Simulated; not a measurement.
# TaN: a jump of W, part 2 of 3

How high is the barrier in TaN when W trades places with a neighbouring Ta vacancy? Supercell of 16 sites; relaxed ends, then a climbing-image band.

DFT PBE, scalar-relativistic, plane waves, PAW.

## Step 5: The log goes on: W after trading places with the vacancy, charge +0, atoms relaxed

Output, continued:

```text
preconditioner: auto → LDOS  [metal: Δε(μ)=0.005 eV  Ē_g=9.183 eV  σ=0.100 eV  W_gap=0.03  n_scr=58 (ndim 8)  ℏωp=24.5 eV  f_vac=0.015  D(μ)=11.88/eV (n_scr^D=144)  β→1.0]
SCF iter   2: F=—  HF=-73063.444461 eV  |F-HF|=—  |Δ(HF+E_count)|=   4.34e-5  Δρ=5.49e-6  dr2=1.28e-7  ethr=1.74e-10  ⟨swp⟩=2.0  Hψ=1265  notcnv=0
SCF iter   3: F=-73063.444461 eV  HF=-73063.444461 eV  |F-HF|=3.83e-8  |Δ(HF+E_count)|=   4.41e-9  Δρ=3.52e-6  dr2=5.20e-8  ethr=7.58e-11  ⟨swp⟩=9.4  Hψ=5354  notcnv=0
SCF 6 converged in 3 iterations: F = -73063.444461 eV  dr2 = 5.20e-8
relax step   6: F+E_penalty+E_count = -73063.44446059 eV  Δ(F+E_penalty+E_count) = -1.114e-7 eV  max|allowed force component| = 1.165e-2 eV/Å  Δτ_max = 0.0000 Å  (3 SCF iters, accepted)
SCF converged after 3 iterations
Free energy (F): -73063.444461 eV
Harris-Foulkes:  -73063.444461 eV  (|F-HF|=3.83e-8)
Internal energy: -73063.385085 eV  (E = F + TS)
E sigma→0 (E₀):  -73063.414773 eV
Entropy (-TS):   -0.059376 eV (-3.958 meV/atom)
Fermi energy:    17.293021 eV
--- Per-component energies (eV) ---
  E_band       = -677.010816
  E_kinetic    = 3683.003162
  E_local      = -5869.470631  (includes V_loc(G=0)·N_el)
  E_nonlocal   = 446.691392
  E_hartree    = 2046.195483
  E_xc         = -2058.595347
  E_vxc        = -2074.746009  (∫ρ·V_xc dr)
  E_paw        = -59958.734752  (= ΣΔE_a)
  E_vpaw       = -954.884367  (= ΣTr[D̂ρ^β])
  E_aug_tail   = 0.001528  (compensation charges beyond the density's cutoff)
  E_ewald      = -11352.475919
  E_smearing   = -0.059376  (= −TS)
  E_closure    = -0.000000  (closes the sum)
  Σ components = -73063.444461   (vs F -73063.444461, Δ=0.00e0)
--- Forces (eV/Å), atoms counted from 1 ---
  atom   1  W      0.00000000     0.00000000    -0.00000000
  atom   2  Ta    -0.00000000    -0.01164520     0.00000000
  atom   3  Ta     0.00000000     0.00221136     0.00000000
  atom   4  Ta    -0.01008504     0.00582260     0.00000000
  atom   5  Ta     0.00191509    -0.00110568     0.00000000
  atom   6  Ta     0.01008504     0.00582260     0.00000000
  atom   7  Ta    -0.00191509    -0.00110568    -0.00000000
  atom   8  N     -0.00795953     0.00459544    -0.00082185
  atom   9  N     -0.00795953     0.00459544     0.00082185
  atom  10  N      0.00795953     0.00459544    -0.00082185
  atom  11  N      0.00795953     0.00459544     0.00082185
  atom  12  N     -0.00000000     0.00000000     0.00535564
  atom  13  N     -0.00000000     0.00000000    -0.00535564
  atom  14  N     -0.00000000    -0.00919087    -0.00082185
  atom  15  N     -0.00000000    -0.00919087     0.00082185
  max |Σ_I F_I| component: 1.87e-16 eV/Å
--- Band table (eV; the first three rows and the last of 10) ---
  k-point 0: bands = ["-57.3347", "-51.4587", "-51.4024", "-51.4024", "-50.8357", "-50.7807", "-50.7807", "-21.5903", "-21.5903", "-21.5316", "-18.4240", "-18.3076", "-18.2189", "-18.2189", "-18.1308", "-18.1308", "-17.8909", "-17.8043", "-17.6234", "-17.6234", "-17.5577", "-17.5577", "-17.3772", "-17.2596", "-17.2596", "-17.2021", "-17.0251", "-17.0251", "0.3756", "2.0392", "2.3569", "2.4937", "2.4937", "2.5544", "2.5544", "2.6902", "8.8815", "9.6818", "9.6818", "9.9132", "10.6793", "10.6793", "10.8261", "11.9155", "11.9155", "11.9349", "12.1154", "12.2976", "12.2976", "12.6337", "13.2304", "13.2304", "13.4154", "13.4154", "13.5534", "14.5651", "14.5651", "14.6774", "14.8056", "14.8056", "14.8198", "14.8198", "15.1023", "16.1326", "17.2269", "17.3556", "17.3556", "18.6033", "18.6033", "19.8766", "20.4197", "20.4197", "20.4275", "20.5120", "20.6285", "20.6285", "21.0952", "21.2947", "21.2947", "21.4153", "21.4153"]
  k-point 1: bands = ["-57.3347", "-51.4547", "-51.4064", "-51.4024", "-50.8314", "-50.7851", "-50.7807", "-21.5876", "-21.5827", "-21.5314", "-18.3684", "-18.2941", "-18.2075", "-18.1828", "-18.1450", "-18.1309", "-17.8344", "-17.8307", "-17.6345", "-17.6221", "-17.5875", "-17.5698", "-17.3683", "-17.2690", "-17.2596", "-17.2332", "-17.1044", "-17.0390", "0.5522", "2.0739", "2.2047", "2.4734", "2.5162", "2.5218", "2.5563", "2.6800", "9.1171", "9.8308", "9.9066", "10.0691", "10.7448", "10.7774", "10.9210", "11.3163", "11.4044", "12.1061", "12.3556", "12.6763", "12.7501", "12.8290", "12.9177", "13.2806", "13.3568", "13.4509", "13.6515", "14.0583", "14.0681", "14.4130", "14.4785", "14.7048", "14.9261", "15.2831", "15.5135", "16.1307", "16.7585", "17.2519", "17.2937", "18.2471", "18.6783", "19.9465", "20.0937", "20.3005", "20.5172", "20.5593", "20.6026", "20.7917", "20.9089", "20.9455", "20.9966", "21.3272", "21.4850"]
  k-point 2: bands = ["-57.3346", "-51.4462", "-51.4149", "-51.4024", "-50.8218", "-50.7949", "-50.7807", "-21.5831", "-21.5704", "-21.5311", "-18.2893", "-18.2640", "-18.1763", "-18.1312", "-18.1244", "-18.1005", "-17.9000", "-17.8105", "-17.7471", "-17.5882", "-17.5567", "-17.4987", "-17.3484", "-17.3174", "-17.2940", "-17.2896", "-17.2597", "-17.0570", "1.0015", "1.7237", "2.1382", "2.4441", "2.5447", "2.5506", "2.5620", "2.6487", "9.6738", "10.1160", "10.1867", "10.4439", "10.6192", "10.7716", "10.9810", "11.3005", "11.3715", "11.9767", "12.5162", "12.5962", "12.7034", "12.9375", "13.1693", "13.1724", "13.2777", "13.3964", "13.4483", "13.8520", "13.9460", "14.1771", "14.3249", "14.5332", "14.8137", "15.2961", "15.8719", "16.2043", "16.3591", "17.2722", "17.3150", "17.9285", "18.5896", "19.2361", "19.5144", "19.8271", "19.8637", "20.1199", "20.2523", "20.6082", "20.6808", "20.8528", "21.1599", "21.2227", "21.4149"]
  k-point 9: bands = ["-57.3346", "-51.4419", "-51.4182", "-51.4018", "-50.8174", "-50.8006", "-50.7813", "-21.5782", "-21.5702", "-21.5311", "-18.2229", "-18.1157", "-18.1037", "-18.0918", "-18.0521", "-17.9995", "-17.9081", "-17.8392", "-17.6869", "-17.6183", "-17.5490", "-17.5305", "-17.5013", "-17.4573", "-17.4067", "-17.3466", "-17.2986", "-17.1014", "1.6060", "1.8169", "2.0065", "2.1823", "2.3248", "2.4775", "2.5944", "2.7014", "10.3463", "10.6714", "10.6931", "10.9225", "11.0795", "11.1978", "11.3013", "11.4985", "11.6147", "11.8398", "11.9574", "12.0302", "12.1052", "12.3701", "12.5012", "12.6328", "12.9077", "13.0743", "13.2788", "13.6011", "13.6850", "13.8463", "13.9212", "14.5376", "15.4770", "15.6472", "15.8805", "16.1826", "16.9372", "17.4083", "17.5880", "17.8922", "18.6874", "18.9372", "19.2111", "19.5909", "19.8097", "20.1168", "20.3029", "20.4216", "20.6389", "20.7829", "20.9996", "21.2565", "21.3106"]
--- Relaxed structure (6 steps of the walk, 6 accepted, 0 SCFs on fresh bases) ---
  F+E_penalty+E_count = -73063.44446059 eV   max|allowed force component| = 1.165e-2 eV/Å
  atoms:
    - { symbol: W, position: [-0.25, 0.1666666666666667, 0.8333333333333334] }
    - { symbol: Ta, position: [0.25, 0.15595918914446846, 0.32797959457223425] }
    - { symbol: Ta, position: [0.75, 0.16075462082135283, 0.3303773104106764] }
    - { symbol: Ta, position: [0.25, 0.6720204054277656, 0.8440408108555314] }
    - { symbol: Ta, position: [0.75, 0.6696226895893236, 0.8392453791786472] }
    - { symbol: Ta, position: [0.25, 0.6720204054277658, 0.32797959457223413] }
    - { symbol: Ta, position: [0.75, 0.6696226895893236, 0.33037731041067636] }
    - { symbol: N, position: [-0.010775039794763004, -0.004736171456640065, 0.49052765708671986] }
    - { symbol: N, position: [0.510775039794763, -0.004736171456640065, 0.49052765708671986] }
    - { symbol: N, position: [-0.010775039794763002, -0.004736171456640067, 0.004736171456640089] }
    - { symbol: N, position: [0.510775039794763, -0.004736171456640064, 0.004736171456640091] }
    - { symbol: N, position: [0.008366173016812875, 0.5, 0.5] }
    - { symbol: N, position: [0.4916338269831871, 0.5, 0.5] }
    - { symbol: N, position: [-0.010775039794763002, 0.5094723429132801, 0.004736171456640015] }
    - { symbol: N, position: [0.510775039794763, 0.5094723429132801, 0.004736171456640015] }
```

Wall time 35 s (4 threads of AMD EPYC 7R43 (Zen 3), shared host); peak memory 0.69 GiB.

The steps of the relaxation:

| step | energy from step 1 (eV/cell) | largest force component (eV/Å) |
| --- | --- | --- |
| 1 | 0.0000 | 1.8018 |
| 2 | -0.3055 | 2.0394 |
| 3 | -0.5310 | 0.2551 |
| 4 | -0.5359 | 0.1054 |
| 5 | -0.5372 | 0.0117 |
| 6 | -0.5372 | 0.0116 |

Step 1 is the start. Step 6 solves the same geometry again.

The largest move, 0.08 Å, is shared by several atoms, N11 among them.

The maps below use the cell's axes, with the origin moved to put the defect at the centre.

Density in a lattice plane of the grid's cell (edges 5.90 and 5.90 Å, at 0.509 of the third edge), which holds W and Ta.

Ten even steps from '0' (0.21 e/Å³) to '9' (5.11 e/Å³):
```
885200002688874100001588
741000002577631000001478
210000001233100000001233
000000000000000000000000
000000000000000000000000
000000000000000000000000
233310000000233210000001
787520000014788520000014
888510000159999610000147
677300001489798410000377
874100002699995100001588
631000002588741000001467
100000001233210000001222
000000000000000000000000
000000000000000000000000
000000000000000000000000
123210000000133210000000
677520000013676410000013
888520000157888510000147
678410001487687300000378
```
Columns run along the first of these edges and rows up along the second, over one cell in 24 and 20 even steps from the bottom left corner. Atoms in the plane (fractional): W at (0.50, 0.50), Ta at (0.49, 1.00), Ta at (0.00, 0.51), Ta at (0.00, 1.00).

ELF in the same plane.

Values, 12 rows by 12 columns:
```
0.64 0.54 0.40 0.40 0.56 0.67 0.66 0.51 0.42 0.41 0.51 0.69
0.32 0.40 0.72 0.40 0.31 0.47 0.27 0.43 0.77 0.43 0.26 0.47
0.28 0.40 0.40 0.29 0.14 0.13 0.30 0.52 0.53 0.32 0.13 0.14
0.32 0.56 0.31 0.14 0.16 0.15 0.32 0.51 0.31 0.15 0.16 0.14
0.64 0.67 0.47 0.13 0.15 0.45 0.66 0.69 0.45 0.16 0.13 0.46
0.01 0.66 0.27 0.30 0.32 0.66 0.01 0.66 0.32 0.30 0.27 0.66
0.68 0.51 0.43 0.52 0.51 0.69 0.66 0.52 0.53 0.43 0.51 0.71
0.28 0.42 0.77 0.53 0.31 0.45 0.32 0.53 0.77 0.42 0.27 0.44
0.26 0.41 0.43 0.32 0.15 0.16 0.30 0.43 0.42 0.28 0.14 0.14
0.28 0.51 0.26 0.13 0.16 0.13 0.27 0.51 0.27 0.14 0.15 0.13
0.68 0.69 0.47 0.14 0.14 0.46 0.66 0.71 0.44 0.14 0.13 0.44
0.01 0.64 0.32 0.28 0.32 0.64 0.01 0.68 0.28 0.26 0.28 0.68
```
Columns run along the first of these edges and rows up along the second, over one cell in 12 and 12 even steps from the bottom left corner. Atoms in the plane (fractional): W at (0.50, 0.50), Ta at (0.49, 1.00), Ta at (0.00, 0.51), Ta at (0.00, 1.00).

Both are smooth fields of the valence electrons: close to the nuclei they are not physical.

Outside the cores ELF peaks at 0.85 beside N, off the lines to its neighbours, 0.7 Å from N; 0.85 on the N–W line, 0.7 Å from N; 0.84 in the shell around N, 0.7 Å from N.

## Step 6: Nudged elastic band, a jump of 2.90 Å

The two ends are the relaxed cells above.

input.yaml

```yaml
crystal:
  lattice:
    - [0.0, 0.0, 5.7955432027]
    - [-2.9501846797, -5.1098697569, 0.0]
    - [5.9003693593, 0.0, 0.0]
  atoms:
    - { symbol: W, position: [0.25, 0.1666666667, 0.8333333333] }
    - { symbol: Ta, position: [0.25, 0.16075463, 0.330377315] }
    - { symbol: Ta, position: [0.75, 0.1559591823, 0.3279795911] }
    - { symbol: Ta, position: [0.25, 0.669622685, 0.83924537] }
    - { symbol: Ta, position: [0.75, 0.6720204089, 0.8440408177] }
    - { symbol: Ta, position: [0.25, 0.669622685, 0.330377315] }
    - { symbol: Ta, position: [0.75, 0.6720204089, 0.3279795911] }
    - { symbol: "N", position: [0.0107750427, -0.0047361713, 0.4905276574] }
    - { symbol: "N", position: [0.4892249573, -0.0047361713, 0.4905276574] }
    - { symbol: "N", position: [0.0107750427, -0.0047361713, 0.0047361713] }
    - { symbol: "N", position: [0.4892249573, -0.0047361713, 0.0047361713] }
    - { symbol: "N", position: [-0.0083661781, 0.5, 0.5] }
    - { symbol: "N", position: [0.5083661781, 0.5, 0.5] }
    - { symbol: "N", position: [0.0107750427, 0.5094723426, 0.0047361713] }
    - { symbol: "N", position: [0.4892249573, 0.5094723426, 0.0047361713] }
basis:
  ecutwfc: 420
  xc_grid: 2
kpoints:
  mp_grid: { grid: [4, 5, 5], shift: [0.5, 0.0, 0.0] }
hamiltonian:
  xc: pbe
scf:
  occupations: { method: gaussian, width: 0.1 }
output:
  forces: true
neb:
  images: 5
  f_tol: 0.05
  max_iterations: 70
  order_check: false
  final_atoms:
    - { symbol: W, position: [-0.25, 0.1666666667, 0.8333333333] }
    - { symbol: Ta, position: [0.25, 0.1559591891, 0.3279795946] }
    - { symbol: Ta, position: [0.75, 0.1607546208, 0.3303773104] }
    - { symbol: Ta, position: [0.25, 0.6720204054, 0.8440408109] }
    - { symbol: Ta, position: [0.75, 0.6696226896, 0.8392453792] }
    - { symbol: Ta, position: [0.25, 0.6720204054, 0.3279795946] }
    - { symbol: Ta, position: [0.75, 0.6696226896, 0.3303773104] }
    - { symbol: "N", position: [-0.0107750398, -0.0047361715, 0.4905276571] }
    - { symbol: "N", position: [0.5107750398, -0.0047361715, 0.4905276571] }
    - { symbol: "N", position: [-0.0107750398, -0.0047361715, 0.0047361715] }
    - { symbol: "N", position: [0.5107750398, -0.0047361715, 0.0047361715] }
    - { symbol: "N", position: [0.008366173, 0.5, 0.5] }
    - { symbol: "N", position: [0.491633827, 0.5, 0.5] }
    - { symbol: "N", position: [-0.0107750398, 0.5094723429, 0.0047361715] }
    - { symbol: "N", position: [0.5107750398, 0.5094723429, 0.0047361715] }
```

Launch:

```bash
$ dft run input.yaml --threads 4 --pin off --max-ram 10240MiB --backend cpu --events-out ev --progress --plain --runs-dir out
```

Log, cut to the lines that bear on the results:

```text
Warning: neb: disabling space-group detection — the band's intermediate images generally break the endpoint symmetry, so no spatial operation reduces the k-mesh or symmetrises the density, except that a semilocal band can use its path's symmetry ahead of convergence; time reversal is [...]
Warning: RAYON_NUM_THREADS=4 ignored (pool sized by the plan → 4); use --threads N
[...]
[... 3 set-up lines as earlier in the session ...]
[...]
SCF iter   1: F=—  HF=-73063.515410 eV  |F-HF|=—  |Δ(HF+E_count)|=         —  Δρ=1.07e-2  dr2=5.44e-1  ethr=1.77e-3  ⟨swp⟩=6.2  Hψ=16216  notcnv=0  defer=20
[...]
NSCF: frozen V_eff on 50 k-points
NEB image 6
[...]
NSCF: frozen V_eff on 50 k-points
NEB end point (image 0): max|allowed force component| = 1.128e-2 eV/Å (the criterion of neb.relax_end_points is 1.000e-2)
NEB end point (image 6): max|allowed force component| = 1.127e-2 eV/Å (the criterion of neb.relax_end_points is 1.000e-2)
NEB image 1
[...]
NEB image 2
[...]
NEB image 3
[...]
NEB image 4
[...]
NEB image 5
[...]
SCF iter   6: F=—  HF=-73061.538800 eV  |F-HF|=—  |Δ(HF+E_count)|=   2.74e-5  Δρ=2.80e-4  dr2=2.93e-4  ethr=5.64e-7  ⟨swp⟩=2.0  Hψ=5423  notcnv=0  defer=401
```

## Step 7: More of the same log: climbing-image band for the jump of W by 2.90 Å

The log, continued, cut to the lines that bear on the results:

```text
SCF iter   7: F=—  HF=-73061.538790 eV  |F-HF|=—  |Δ(HF+E_count)|=   1.03e-5  Δρ=1.40e-4  dr2=6.70e-5  ethr=2.22e-7  ⟨swp⟩=2.0  Hψ=5303  notcnv=0  defer=401
[...]
NEB iter   1: max|band force component| = 8.127e0 eV/Å  barrier→ = 4.5088 eV  barrier← = 4.5088 eV  Δτ_max = 0.2000 Å  (67 SCF iters)
[...]
NEB iter   2: max|band force component| = 1.880e0 eV/Å  barrier→ = 2.6300 eV  barrier← = 2.6300 eV  Δτ_max = 0.0629 Å  (45 SCF iters)
NEB image 1
[...]
NEB image 2
[...]
NEB image 3
[...]
NEB image 4
[...]
NEB image 5
[...]
SCF iter   4: F=—  HF=-73061.827471 eV  |F-HF|=—  |Δ(HF+E_count)|=   3.22e-4  Δρ=8.44e-4  dr2=1.97e-3  ethr=3.21e-6  ⟨swp⟩=2.0  Hψ=6305  notcnv=0
```

## Step 8: The output, continued: climbing-image band for the jump of W by 2.90 Å

The log, continued, cut to the lines that bear on the results:

```text
SCF iter   5: F=—  HF=-73061.827260 eV  |F-HF|=—  |Δ(HF+E_count)|=   2.11e-4  Δρ=2.96e-4  dr2=2.42e-4  ethr=1.49e-6  ⟨swp⟩=2.0  Hψ=5665  notcnv=0
[...]
NEB iter   3: max|band force component| = 7.906e-1 eV/Å  barrier→ = 2.4104 eV  barrier← = 2.4104 eV  Δτ_max = 0.0328 Å  (39 SCF iters)
[...]
NEB iter   6: max|band force component| = 9.383e-2 eV/Å  barrier→ = 2.4404 eV  barrier← = 2.4404 eV  CI = image 2  Δτ_max = 0.0045 Å  (29 SCF iters)
[...]
    - { symbol: N, position: [0.4973844479140258, -0.014291419233438442, 0.014291422023119596] }
    - { symbol: N, position: [-0.008980259529445343, 0.49999999806114526, 0.499999997548843] }
    - { symbol: N, position: [0.5042205606275908, 0.5000000004172876, 0.500000000991774] }
    - { symbol: N, position: [0.00404291747123539, 0.5350764132428575, 0.01753820715305973] }
    - { symbol: N, position: [0.49738445200266596, 0.5285828462375548, 0.014291423205297471] }
```

Run time: 19 min. Hardware: 4 threads of AMD EPYC 7R43 (Zen 3), shared host; peak memory 3 GiB.

(Continued in part 3 of 3.)
